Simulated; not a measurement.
**Monolayer ZrS2 with one Sn in place of Zr in a 2 × 2 cell: relaxation and tunnelling images**

The task: relax monolayer ZrS2 with one Sn in place of Zr in a 2 × 2 cell and compute the vacuum tail of its states by energy, as an STM tip samples it.

Computed with an electronic-structure code (DFT PBE+D3(BJ), scalar-relativistic, plane waves, PAW, unless a step's input says otherwise).

## (1) The structure to begin with

Symmetry: P-3m1, No. 164, trigonal system. Conventional cell: a = 3.630 Å, b = 3.630 Å, c = 20.916 Å, α = 90.00°, β = 90.00°, γ = 120.00°. S (site symmetry 3m) is surrounded by 3 Zr at 2.55 Å. Zr (site symmetry -3m) is surrounded by 6 S at 2.55 Å.

As a file:

```cif
data_structure
_symmetry_space_group_name_H-M 'P-3m1'
_symmetry_Int_Tables_number 164
_cell_length_a 3.6300
_cell_length_b 3.6300
_cell_length_c 20.9156
_cell_angle_alpha 90.000
_cell_angle_beta 90.000
_cell_angle_gamma 120.000
_cell_volume 238.68
loop_
_atom_site_label
_atom_site_type_symbol
_atom_site_symmetry_multiplicity
_atom_site_Wyckoff_symbol
_atom_site_fract_x
_atom_site_fract_y
_atom_site_fract_z
_atom_site_occupancy
S1 S 2 d 0.66667 0.33333 0.43030 1
Zr1 Zr 1 b 0.00000 0.00000 0.50000 1
```

Free-standing sheet.

## (2) Relaxing the sheet and its cell in the plane

The input, input.yaml:

```yaml
crystal:
  lattice:
    - [3.62999904, 0.0, 0.0]
    - [-1.81499952, 3.14367138, 0.0]
    - [0.0, 0.0, 20.9156397977]
  atoms:
    - { symbol: S, position: [0.66666667, 0.33333333, 0.4303000093] }
    - { symbol: Zr, position: [0.0, 0.0, 0.5] }
    - { symbol: S, position: [0.33333333, 0.66666667, 0.5696999907] }
basis:
  ecutwfc: 420.0
  fft_grid_basis: typed
kpoints:
  mp_grid: { grid: [12, 12, 1] }
hamiltonian:
  xc: pbe
  dispersion: d3bj
  pseudopotentials: { kind: paw }
scf:
  occupations: { method: gaussian, width: 0.05 }
output:
  forces: true
  eigenvalues: true
  stress: true
efield:
  axis: 3
  dipole_correction: true
  ramp_width: 0.04
relax:
  adjacent_minimum: "off"
  f_tol: 0.02
  max_steps: 60
  cell: { fix: [c, alpha, beta], stress_tol: 0.05 }
```

Started as:

```console
$ dft run input.yaml --threads 4 --pin off --max-ram 8847MiB --backend cpu --events-out ev --progress --plain --runs-dir out
```

The program printed:

```text
Warning: RAYON_NUM_THREADS=4 ignored (pool sized by the plan → 4); use --threads N
Engine: dft, aarch64-unknown-linux-gnu
Pseudopotentials: kind: paw
Pseudopotential: S, paw, valence charge 6, recommended cutoff 420 eV (normal), S.paw
Pseudopotential: Zr, paw, valence charge 12, recommended cutoff 420 eV (normal), Zr.paw
Functional definition: PBE
  parameter kappa = 0.804
  parameter beta = 0.06672455060314922
  exchange = pbe_x(kappa = kappa, mu = beta*pi^2/3)
  correlation = pbe_c(beta = beta)
Crystal: 3 atoms, lattice volume = 238.679 Å³
Basis set: ecut = 420 eV, 4617 PW (Γ), exchange–correlation on 50×50×288 points (8 copies of the dense FFT grid, shifted against one another)
Bands: 16, of which v1, the nominal top of the filled ones, is band 12 counted from 1 (11 counted from 0)
Symmetry: 6 space group operations
k-points: 19 of 144 (time reversal used)
Non-local potential: S, projectors of the file, l = 0: 2, l = 1: 2, l = 2: 2
Non-local potential: Zr, projectors of the file, l = 0: 3, l = 1: 2, l = 2: 2, l = 3: 2
PAW form: soft (Blöchl's): semilocal exchange-correlation on the pseudo side does not see the compensation charge
PAW one-centre angular grid: S, 110 points (default); XC on 64 Gauss nodes
PAW one-centre angular grid: Zr, 590 points (default); XC on 64 Gauss nodes
Initial density: superposition of atomic densities (neutral atoms: chi_scale 0, normalization atom), corrected by the library's trained network
Initial wavefunctions: pseudopotential atomic-orbital guess
Functional: x = pbe(κ = 0.804, μ = 0.2195149727645171), c = pbe(β = 0.06672455060314922)
SCF iter   1: F=—  HF=-5993.372350 eV  |F-HF|=—  |Δ(HF+E_count)|=         —  Δρ=8.20e-4  dr2=2.28e-3  ethr=1.77e-3  p=0.000 e·Å  D=3.00e-14 V/Å  ΔV_dip=-0.00 eV  dr2_dipole=7.06e-9  V_vac-E_F(+/−)=5.70/5.70 eV  ⟨swp⟩=7.8  Hψ=2016  notcnv=0
efield: sawtooth ramp at fractional position 0.9800 (placed from the atoms, in the widest stretch of the axis that holds none; the zero of the levels goes with the place), width 0.0400; the density the first Hamiltonian is built on has a dipole p = 0.000 e·Å; the dipole correction subtracts the counter field D = 3.00e-14 V/Å, which shifts the + side's vacuum level by -0.00 eV against the − side's; the planar-averaged density in the ramp window peaks in size at 5.3e-6 e/Å³
preconditioner: auto → none  [insulator: Δε(μ)=1.059 eV  Ē_g=7.816 eV  σ=0.050 eV  W_gap=1.00  n_scr=12 (ndim 8)  ℏωp=9.6 eV  f_vac=0.687  D(μ)=0.00/eV (n_scr^D=0)  ε∞_Penn≈2.5]
SCF iter   2: F=—  HF=-5993.372326 eV  |F-HF|=—  |Δ(HF+E_count)|=   2.47e-5  Δρ=4.33e-4  dr2=8.57e-4  ethr=9.49e-6  p=-0.000 e·Å  D=-5.17e-5 V/Å  ΔV_dip=0.00 eV  dr2_dipole=1.28e-7  V_vac-E_F(+/−)=5.81/5.81 eV  ⟨swp⟩=2.3  Hψ=665  notcnv=0
SCF iter   3: F=—  HF=-5993.372629 eV  |F-HF|=—  |Δ(HF+E_count)|=   3.04e-4  Δρ=3.08e-4  dr2=6.05e-4  ethr=3.57e-6  p=0.000 e·Å  D=1.33e-4 V/Å  ΔV_dip=-0.00 eV  dr2_dipole=9.53e-7  V_vac-E_F(+/−)=5.80/5.80 eV  ⟨swp⟩=2.0  Hψ=419  notcnv=0
SCF iter   4: F=—  HF=-5993.372728 eV  |F-HF|=—  |Δ(HF+E_count)|=   9.87e-5  Δρ=1.23e-4  dr2=3.52e-5  ethr=2.52e-6  p=-0.000 e·Å  D=-1.86e-4 V/Å  ΔV_dip=0.00 eV  dr2_dipole=1.84e-6  V_vac-E_F(+/−)=5.82/5.82 eV  ⟨swp⟩=2.0  Hψ=416  notcnv=0
SCF iter   5: F=—  HF=-5993.373114 eV  |F-HF|=—  |Δ(HF+E_count)|=   3.86e-4  Δρ=7.90e-5  dr2=1.16e-4  ethr=1.47e-7  p=0.001 e·Å  D=7.35e-4 V/Å  ΔV_dip=-0.02 eV  dr2_dipole=2.85e-5  V_vac-E_F(+/−)=5.83/5.84 eV  ⟨swp⟩=3.0  Hψ=563  notcnv=0
SCF iter   6: F=—  HF=-5993.373132 eV  |F-HF|=—  |Δ(HF+E_count)|=   1.83e-5  Δρ=1.98e-5  dr2=9.36e-7  ethr=1.47e-7  p=0.000 e·Å  D=2.16e-5 V/Å  ΔV_dip=-0.00 eV  dr2_dipole=2.62e-8  V_vac-E_F(+/−)=5.83/5.83 eV  ⟨swp⟩=2.1  Hψ=401  notcnv=0
SCF iter   7: F=-5993.373138 eV  HF=-5993.373138 eV  |F-HF|=9.21e-10  |Δ(HF+E_count)|=   5.91e-6  Δρ=3.33e-6  dr2=4.24e-8  ethr=4.17e-10  p=0.000 e·Å  D=3.35e-6 V/Å  ΔV_dip=-0.00 eV  dr2_dipole=4.32e-12  V_vac-E_F(+/−)=5.84/5.84 eV  ⟨swp⟩=6.1  Hψ=1848  notcnv=0
SCF 1 converged in 7 iterations: F = -5993.373138 eV  dr2 = 4.24e-8
relax step   1: F+E_penalty+E_count = -5993.37313833 eV  Δ(F+E_penalty+E_count) = +0.000e0 eV  max|allowed force component| = 1.095e-1 eV/Å  Δτ_max = 0.0000 Å  P = +0.303 GPa  Ω = 238.679 Å³  fix = [c, alpha, beta]  reactions: c +0.212 GPa  (7 SCF iters, dr2 threshold 1.00e-7 eV, accepted)
Crystal: 3 atoms, lattice volume = 241.132 Å³
Basis set: ecut = 420 eV, 4653 PW (Γ), exchange–correlation on 50×50×288 points (8 copies of the dense FFT grid, shifted against one another)
Initial density: handed on by an earlier stage of this run
Initial wavefunctions: those handed on with the density
iter 1 solved again at ethr=2.22e-5 eV; its pass at ethr=3.10e-3 eV (dr2=5.32e-3 eV) is discarded
SCF iter   1: F=—  HF=-5993.375954 eV  |F-HF|=—  |Δ(HF+E_count)|=         —  Δρ=6.51e-4  dr2=4.90e-3  ethr=2.22e-5  p=0.000 e·Å  D=3.35e-6 V/Å  ΔV_dip=-0.00 eV  dr2_dipole=5.50e-12  V_vac-E_F(+/−)=5.80/5.80 eV  ⟨swp⟩=2.9  Hψ=2229  notcnv=0
efield: sawtooth ramp at fractional position 0.9800 (handed on by an earlier solve), width 0.0400; the density the first Hamiltonian is built on has a dipole p = 0.000 e·Å; the dipole correction subtracts the counter field D = 3.35e-6 V/Å, which shifts the + side's vacuum level by -0.00 eV against the − side's; the planar-averaged density in the ramp window peaks in size at 3.5e-7 e/Å³
preconditioner: auto → none  [insulator: Δε(μ)=1.095 eV  Ē_g=7.764 eV  σ=0.050 eV  W_gap=1.00  n_scr=12 (ndim 8)  ℏωp=9.6 eV  f_vac=0.687  D(μ)=0.00/eV (n_scr^D=0)  ε∞_Penn≈2.5]
SCF iter   2: F=—  HF=-5993.376572 eV  |F-HF|=—  |Δ(HF+E_count)|=   6.18e-4  Δρ=9.34e-4  dr2=8.58e-3  ethr=2.04e-5  p=0.000 e·Å  D=1.92e-6 V/Å  ΔV_dip=-0.00 eV  dr2_dipole=1.59e-10  V_vac-E_F(+/−)=5.91/5.91 eV  ⟨swp⟩=2.3  Hψ=545  notcnv=0
SCF iter   3: F=—  HF=-5993.375001 eV  |F-HF|=—  |Δ(HF+E_count)|=   1.57e-3  Δρ=2.06e-4  dr2=3.45e-4  ethr=2.04e-5  p=0.000 e·Å  D=1.85e-7 V/Å  ΔV_dip=-0.00 eV  dr2_dipole=6.02e-12  V_vac-E_F(+/−)=5.87/5.87 eV  ⟨swp⟩=2.0  Hψ=406  notcnv=0
SCF iter   4: F=—  HF=-5993.374944 eV  |F-HF|=—  |Δ(HF+E_count)|=   5.72e-5  Δρ=4.12e-5  dr2=2.55e-6  ethr=1.44e-6  p=0.000 e·Å  D=4.43e-6 V/Å  ΔV_dip=-0.00 eV  dr2_dipole=9.71e-10  V_vac-E_F(+/−)=5.86/5.86 eV  ⟨swp⟩=2.0  Hψ=413  notcnv=0
SCF iter   5: F=—  HF=-5993.375086 eV  |F-HF|=—  |Δ(HF+E_count)|=   1.42e-4  Δρ=8.53e-6  dr2=3.91e-7  ethr=1.25e-9  p=-0.000 e·Å  D=-3.64e-5 V/Å  ΔV_dip=0.00 eV  dr2_dipole=6.99e-8  V_vac-E_F(+/−)=5.86/5.86 eV  ⟨swp⟩=8.9  Hψ=1783  notcnv=0
SCF iter   6: F=—  HF=-5993.375086 eV  |F-HF|=—  |Δ(HF+E_count)|=   3.11e-7  Δρ=1.13e-5  dr2=2.63e-6  ethr=1.25e-9  p=0.000 e·Å  D=1.10e-4 V/Å  ΔV_dip=-0.00 eV  dr2_dipole=6.51e-7  V_vac-E_F(+/−)=5.86/5.86 eV  ⟨swp⟩=6.9  Hψ=1485  notcnv=0  recentre
SCF iter   7: F=-5993.375086 eV  HF=-5993.375086 eV  |F-HF|=2.36e-8  |Δ(HF+E_count)|=   3.47e-7  Δρ=3.30e-6  dr2=3.56e-8  ethr=1.25e-9  p=-0.000 e·Å  D=-8.87e-6 V/Å  ΔV_dip=0.00 eV  dr2_dipole=4.13e-9  V_vac-E_F(+/−)=5.86/5.86 eV  ⟨swp⟩=3.3  Hψ=1229  notcnv=0
SCF 2 converged in 7 iterations: F = -5993.375086 eV  dr2 = 3.56e-8
relax step   2: F+E_penalty+E_count = -5993.37508597 eV  Δ(F+E_penalty+E_count) = -1.948e-3 eV  max|allowed force component| = 8.708e-2 eV/Å  Δτ_max = 0.0085 Å  P = -0.127 GPa  Ω = 241.132 Å³  energy of the carried Pulay correction = -7.282e-5 eV  fix = [c, alpha, beta]  reactions: c -0.172 GPa  (7 SCF iters, dr2 threshold 3.00e-7 eV, accepted)
Crystal: 3 atoms, lattice volume = 241.549 Å³
iter 1 solved again at ethr=2.68e-6 eV; its pass at ethr=3.10e-3 eV (dr2=6.42e-4 eV) is discarded
SCF iter   1: F=—  HF=-5993.375631 eV  |F-HF|=—  |Δ(HF+E_count)|=         —  Δρ=2.96e-4  dr2=6.97e-4  ethr=2.68e-6  p=-0.000 e·Å  D=-8.87e-6 V/Å  ΔV_dip=0.00 eV  dr2_dipole=5.23e-9  V_vac-E_F(+/−)=5.86/5.86 eV  ⟨swp⟩=2.0  Hψ=2040  notcnv=0
efield: sawtooth ramp at fractional position 0.9800 (handed on by an earlier solve), width 0.0400; the density the first Hamiltonian is built on has a dipole p = -0.000 e·Å; the dipole correction subtracts the counter field D = -8.87e-6 V/Å, which shifts the + side's vacuum level by +0.00 eV against the − side's; the planar-averaged density in the ramp window peaks in size at 3.5e-7 e/Å³
preconditioner: auto → none  [insulator: Δε(μ)=1.114 eV  Ē_g=7.758 eV  σ=0.050 eV  W_gap=1.00  n_scr=12 (ndim 8)  ℏωp=9.6 eV  f_vac=0.687  D(μ)=0.00/eV (n_scr^D=0)  ε∞_Penn≈2.5]
SCF iter   2: F=—  HF=-5993.375699 eV  |F-HF|=—  |Δ(HF+E_count)|=   6.81e-5  Δρ=3.39e-4  dr2=1.08e-3  ethr=2.68e-6  p=0.000 e·Å  D=3.54e-5 V/Å  ΔV_dip=-0.00 eV  dr2_dipole=6.03e-8  V_vac-E_F(+/−)=5.83/5.83 eV  ⟨swp⟩=2.7  Hψ=510  notcnv=0
SCF iter   3: F=—  HF=-5993.375492 eV  |F-HF|=—  |Δ(HF+E_count)|=   2.07e-4  Δρ=8.55e-5  dr2=2.28e-5  ethr=2.68e-6  p=-0.000 e·Å  D=-1.40e-5 V/Å  ΔV_dip=0.00 eV  dr2_dipole=1.23e-8  V_vac-E_F(+/−)=5.84/5.84 eV  ⟨swp⟩=2.0  Hψ=415  notcnv=0
SCF iter   4: F=—  HF=-5993.375647 eV  |F-HF|=—  |Δ(HF+E_count)|=   1.54e-4  Δρ=2.46e-5  dr2=7.17e-6  ethr=9.51e-8  p=0.000 e·Å  D=1.78e-4 V/Å  ΔV_dip=-0.00 eV  dr2_dipole=1.66e-6  V_vac-E_F(+/−)=5.85/5.85 eV  ⟨swp⟩=2.3  Hψ=458  notcnv=0
SCF iter   5: F=—  HF=-5993.375647 eV  |F-HF|=—  |Δ(HF+E_count)|=   7.47e-7  Δρ=2.61e-5  dr2=1.22e-5  ethr=2.99e-8  p=-0.000 e·Å  D=-2.38e-4 V/Å  ΔV_dip=0.00 eV  dr2_dipole=3.00e-6  V_vac-E_F(+/−)=5.85/5.85 eV  ⟨swp⟩=2.2  Hψ=403  notcnv=0
SCF iter   6: F=—  HF=-5993.375646 eV  |F-HF|=—  |Δ(HF+E_count)|=   1.58e-6  Δρ=8.56e-6  dr2=4.97e-7  ethr=2.99e-8  p=-0.000 e·Å  D=-4.27e-5 V/Å  ΔV_dip=0.00 eV  dr2_dipole=1.08e-7  V_vac-E_F(+/−)=5.85/5.85 eV  ⟨swp⟩=2.0  Hψ=355  notcnv=0
SCF iter   7: F=-5993.375646 eV  HF=-5993.375646 eV  |F-HF|=1.85e-9  |Δ(HF+E_count)|=   4.82e-8  Δρ=1.18e-6  dr2=3.65e-9  ethr=1.25e-9  p=0.000 e·Å  D=7.10e-7 V/Å  ΔV_dip=-0.00 eV  dr2_dipole=1.71e-10  V_vac-E_F(+/−)=5.85/5.85 eV  ⟨swp⟩=6.1  Hψ=1319  notcnv=0
SCF 3 converged in 7 iterations: F = -5993.375646 eV  dr2 = 3.65e-9
relax step   3: F+E_penalty+E_count = -5993.37564567 eV  Δ(F+E_penalty+E_count) = -5.597e-4 eV  max|allowed force component| = 1.876e-2 eV/Å  Δτ_max = 0.0108 Å  P = -0.004 GPa  Ω = 241.549 Å³  energy of the carried Pulay correction = -8.513e-5 eV  fix = [c, alpha, beta]  reactions: c +0.034 GPa  (7 SCF iters, dr2 threshold 3.00e-7 eV, accepted)
Initial wavefunctions: pseudopotential atomic-orbital guess (no wavefunctions were taken with the density)
iter 1 solved again at ethr=1.41e-6 eV; its pass at ethr=3.10e-3 eV (dr2=3.38e-4 eV) is discarded
SCF iter   1: F=—  HF=-5993.375556 eV  |F-HF|=—  |Δ(HF+E_count)|=         —  Δρ=7.90e-6  dr2=1.98e-8  ethr=1.41e-6  p=0.000 e·Å  D=7.10e-7 V/Å  ΔV_dip=-0.00 eV  dr2_dipole=1.53e-10  V_vac-E_F(+/−)=5.85/5.85 eV  ⟨swp⟩=3.2  Hψ=2799  notcnv=0
efield: sawtooth ramp at fractional position 0.9800 (handed on by an earlier solve), width 0.0400; the density the first Hamiltonian is built on has a dipole p = 0.000 e·Å; the dipole correction subtracts the counter field D = 7.10e-7 V/Å, which shifts the + side's vacuum level by -0.00 eV against the − side's; the planar-averaged density in the ramp window peaks in size at 3.4e-7 e/Å³
eigensolver tolerance schedule: the retry pair's looser diagonalisation over-reported the residual by 17123.70 of it (diagonalisation noise at an unbounded share of the residual, at the tolerance the schedule requests for it); recorded, not acted on — ethr = c·dr2/N_el stays at c = 1.0e-1
preconditioner: auto → none  [insulator: Δε(μ)=1.121 eV  Ē_g=7.765 eV  σ=0.050 eV  W_gap=1.00  n_scr=12 (ndim 8)  ℏωp=9.6 eV  f_vac=0.687  D(μ)=0.00/eV (n_scr^D=0)  ε∞_Penn≈2.5]
SCF iter   2: F=—  HF=-5993.375726 eV  |F-HF|=—  |Δ(HF+E_count)|=   1.70e-4  Δρ=3.97e-6  dr2=1.52e-8  ethr=8.23e-11  p=0.000 e·Å  D=8.28e-6 V/Å  ΔV_dip=-0.00 eV  dr2_dipole=2.59e-9  V_vac-E_F(+/−)=5.85/5.85 eV  ⟨swp⟩=4.0  Hψ=886  notcnv=0
SCF iter   3: F=—  HF=-5993.375729 eV  |F-HF|=—  |Δ(HF+E_count)|=   3.27e-6  Δρ=2.93e-6  dr2=5.77e-8  ethr=6.34e-11  p=-0.000 e·Å  D=-1.48e-5 V/Å  ΔV_dip=0.00 eV  dr2_dipole=1.39e-8  V_vac-E_F(+/−)=5.85/5.85 eV  ⟨swp⟩=2.6  Hψ=470  notcnv=0  recentre
SCF iter   4: F=—  HF=-5993.375731 eV  |F-HF|=—  |Δ(HF+E_count)|=   1.57e-6  Δρ=1.68e-6  dr2=1.69e-9  ethr=6.34e-11  p=0.000 e·Å  D=3.40e-6 V/Å  ΔV_dip=-0.00 eV  dr2_dipole=2.22e-10  V_vac-E_F(+/−)=5.85/5.85 eV  ⟨swp⟩=2.2  Hψ=410  notcnv=0
SCF iter   5: F=—  HF=-5993.375733 eV  |F-HF|=—  |Δ(HF+E_count)|=   1.88e-6  Δρ=3.72e-7  dr2=4.19e-10  ethr=7.04e-12  p=0.000 e·Å  D=1.11e-6 V/Å  ΔV_dip=-0.00 eV  dr2_dipole=5.22e-12  V_vac-E_F(+/−)=5.85/5.85 eV  ⟨swp⟩=3.1  Hψ=538  notcnv=0
SCF iter   6: F=-5993.375733 eV  HF=-5993.375733 eV  |F-HF|=8.70e-9  |Δ(HF+E_count)|=   1.64e-7  Δρ=1.23e-7  dr2=9.58e-12  ethr=1.00e-12  p=0.000 e·Å  D=1.42e-6 V/Å  ΔV_dip=-0.00 eV  dr2_dipole=1.33e-14  V_vac-E_F(+/−)=5.85/5.85 eV  ⟨swp⟩=7.3  Hψ=1944  notcnv=0
SCF 4 converged in 6 iterations: F = -5993.375733 eV  dr2 = 9.58e-12
relax step   4: F+E_penalty+E_count = -5993.37573269 eV  Δ(F+E_penalty+E_count) = -8.702e-5 eV  max|allowed force component| = 1.869e-2 eV/Å  Δτ_max = 0.0000 Å  P = -0.004 GPa  Ω = 241.549 Å³  fix = [c, alpha, beta]  reactions: c +0.033 GPa  stress off target by 2.30e-2 GPa on what of the cell is left free  SCF on the basis re-selected at this cell (its energy is not comparable with the rows above)  (6 SCF iters)
basis re-selected at this cell: Δ(F+E_penalty+E_count) = -8.702e-5 eV, ΔP = +0.000 GPa vs the last step (what re-selecting the basis moved, of the pressure what is left beyond the Pulay correction that the steps carried, after the strain that the cell walked since its last selection, with what the two solves' SCF thresholds leave and, on support functions, any second-order correction that the steps lacked; it is no measure of the basis error at this ecutwfc). This SCF's stress stands 2.30e-2 GPa from its target on what of the cell is left free (relax.cell.stress_tol is 5.00e-2 GPa) and its largest allowed force component is 1.87e-2 eV/Å (relax.f_tol is 2.00e-2 eV/Å): within both
SCF converged after 6 iterations
Free energy (F): -5993.375733 eV
Harris-Foulkes:  -5993.375733 eV  (|F-HF|=8.70e-9)
Internal energy: -5993.375733 eV  (E = F + TS)
E sigma→0 (E₀):  -5993.375733 eV
Fermi energy:    -2.087931 eV
Dipole field:    D = 0.000002 V/Å  (p = 0.000002 e·Å, saw-weighted, corrected)
Work function:   Φ+ = 5.8509 eV   Φ− = 5.8510 eV
Levels:          The Fermi level and band energies are counted from a zero that moves with the ramp; work functions are not
--- Per-component energies (eV) ---
  E_band       = -394.880094
  E_kinetic    = 546.662244
  E_local      = -11207.793310  (includes V_loc(G=0)·N_el)
  E_nonlocal   = 134.561081
  E_hartree    = 5293.857918
  E_xc         = -356.793894
  E_vxc        = -366.829738  (∫ρ·V_xc dr)
  E_paw        = -4153.829319  (= ΣΔE_a)
  E_vpaw       = -89.196298  (= ΣTr[D̂ρ^β])
  E_aug_tail   = 0.000027  (compensation charges beyond the density's cutoff)
  E_efield     = 0.000000  (sawtooth field / dipole correction)
  E_vefield    = -0.000000  (∫n·V_field dr)
  E_ewald      = 3750.696114
  E_disp       = -0.736594  (pairwise vdW)
  E_smearing   = -0.000000  (= −TS)
  E_closure    = 0.000000  (closes the sum)
  Σ components = -5993.375733   (vs F -5993.375733, Δ=0.00e0)
--- Forces (eV/Å), atoms counted from 1 ---
  atom   1  S      0.00000000     0.00000000    -0.01862021
  atom   2  Zr     0.00000000    -0.00000000    -0.00007424
  atom   3  S      0.00000000    -0.00000000     0.01869415
  max |Σ_I F_I| component: 3.05e-7 eV/Å
--- Stress (GPa, compression-positive) ---
       -0.023048      -0.000000      -0.000000
       -0.000000      -0.023048       0.000000
        0.000000       0.000000       0.033443
  P = ⅓ Tr σ = -0.0042 GPa (-0.042 kbar)
--- Band table (eV; the first three rows and the last of 19) ---
  k-point 0: bands = ["-51.4975", "-29.5647", "-29.4082", "-29.4082", "-15.0865", "-13.9267", "-6.4095", "-5.2700", "-5.2700", "-3.5194", "-2.6479", "-2.6479", "-0.9636", "-0.9636", "-0.0579", "2.5908"]
  k-point 1: bands = ["-51.4962", "-29.5606", "-29.4270", "-29.4122", "-15.0144", "-13.9374", "-6.3195", "-5.4260", "-5.2269", "-3.3489", "-3.1185", "-2.8529", "-0.8940", "-0.7131", "0.0422", "2.2294"]
  k-point 2: bands = ["-51.4925", "-29.5496", "-29.4779", "-29.4232", "-14.8139", "-13.9650", "-6.0784", "-5.6890", "-5.1215", "-4.0518", "-3.2209", "-3.0968", "-0.9589", "-0.2258", "0.3033", "1.8492"]
  k-point 18: bands = ["-51.4748", "-29.5959", "-29.5959", "-29.4960", "-13.9071", "-13.9071", "-5.8964", "-5.8964", "-5.7537", "-4.4799", "-4.4799", "-4.2226", "-0.2142", "0.5289", "0.5290", "2.7042"]
--- Relaxed structure (3 steps of the walk, 3 accepted, 1 SCFs on fresh bases) ---
  F+E_penalty+E_count = -5993.37573269 eV   max|allowed force component| = 1.869e-2 eV/Å   (the final SCF, on the basis selected at the relaxed cell)
  cell:  # Å, volume = 241.5491 Å³
    - [3.651756308395536, 8.051807705324103e-19, -1.1390595232791624e-81]
    - [-1.825878154197768, 3.162513731500615, 3.105135670195834e-82]
    - [-6.5631308578918545e-81, -1.7233001703543086e-81, 20.9156397977]
  atoms:
    - { symbol: S, position: [0.6666666666666666, 0.3333333333333333, 0.43041097914000837] }
    - { symbol: Zr, position: [-3.1435354779273395e-23, -4.611796487098841e-34, 0.500000147422831] }
    - { symbol: S, position: [0.3333333333333333, 0.6666666666666666, 0.5695888734371607] }
```

Run time: 9.4 s. Hardware: 4 threads of Arm Neoverse V1, shared host; peak memory 0.51 GiB.

The steps of the relaxation:

| step | energy from step 1 (eV/cell) | largest force component (eV/Å) |
| --- | --- | --- |
| 1 | 0.0000 | 0.1095 |
| 2 | -0.0019 | 0.0871 |
| 3 | -0.0025 | 0.0188 |
| 4 | -0.0026 | 0.0187 |

Step 1 is the start. Step 4 repeats the geometry before it on a plane-wave basis chosen anew for that cell, so its energy need not be comparable with the rows above.

|  | before | after | change |
| --- | --- | --- | --- |
| a (Å) | 3.630 | 3.652 | +0.6 % |
| b (Å) | 3.630 | 3.652 | +0.6 % |
| γ (°) | 120.00 | 120.00 | -0.0 % |
| thickness between outer atoms (Å) | 2.916 | 2.911 | -0.2 % |

A dipole layer in the vacuum cancels the field that periodic copies would set up if the slab's two faces differ.

Read from this run: gap on the mesh 1.12 eV.

## (3) The cell for the images

Sn in place of Zr before relaxation. Its planes from the bottom up:

| plane | atoms per cell | height over the lowest (Å) |
| --- | --- | --- |
| 1 | S4 | 0.00 |
| 2 | Zr3Sn | 1.46 |
| 3 | S4 | 2.91 |

(Continued in part 2 of 3.)
